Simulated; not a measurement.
## NiRh: equation of state with r2SCAN

NiRh:

```
Rh Ni
1.0
     1.31413    0.75871    4.11171
    -1.31413    0.75871    4.11171
     0.00000   -1.51742    4.11171
Rh Ni
1 1
Direct
  0.50000 0.50000 0.50000
  0.00000 0.00000 0.00000
```

The cell comes from a database or a generator and needn't be the stable form of this composition.

| Property | Result |
| --- | --- |
| Program | unnamed code |
| Task | equation of state |
| Functional | r2SCAN |
| Potentials or basis | built-in PAW |
| Cutoff | 500 eV |
| Density cutoff | 2000 eV |
| k mesh | 12 × 12 × 12 |
| Occupations | fermi-dirac, width 0.05 eV |
| Spin | collinear spin, ferromagnetic start |
| Starting moments | [0.6, 1.0] μB |

The equilibrium volume is 12.51 Å³/atom, the bulk modulus at fixed shape and positions is 231 GPa and the pressure derivative of the bulk modulus is 4.9.

Energy against volume, from the lowest point:
```tsv
volume (Å³/atom)	energy (meV/atom)
11.561	59.86
11.807	31.39
12.053	12.61
12.299	2.46
12.545	0.00
12.791	4.40
13.037	14.90
```

All runs of the series together: 7.4 min on 2 threads of Intel(R) Xeon(R) Processor @ 2.50GHz (Skylake/Cascade Lake), with other jobs on the host.

Caveat: the magnetic or orbital state may not be the lowest; the cell was scaled at fixed shape and fractional positions, which overstates the stiffness of a crystal with free parameters, most of all of layers and chains; the PAW data sets were made with another functional, which shifts forces and pressure a little.
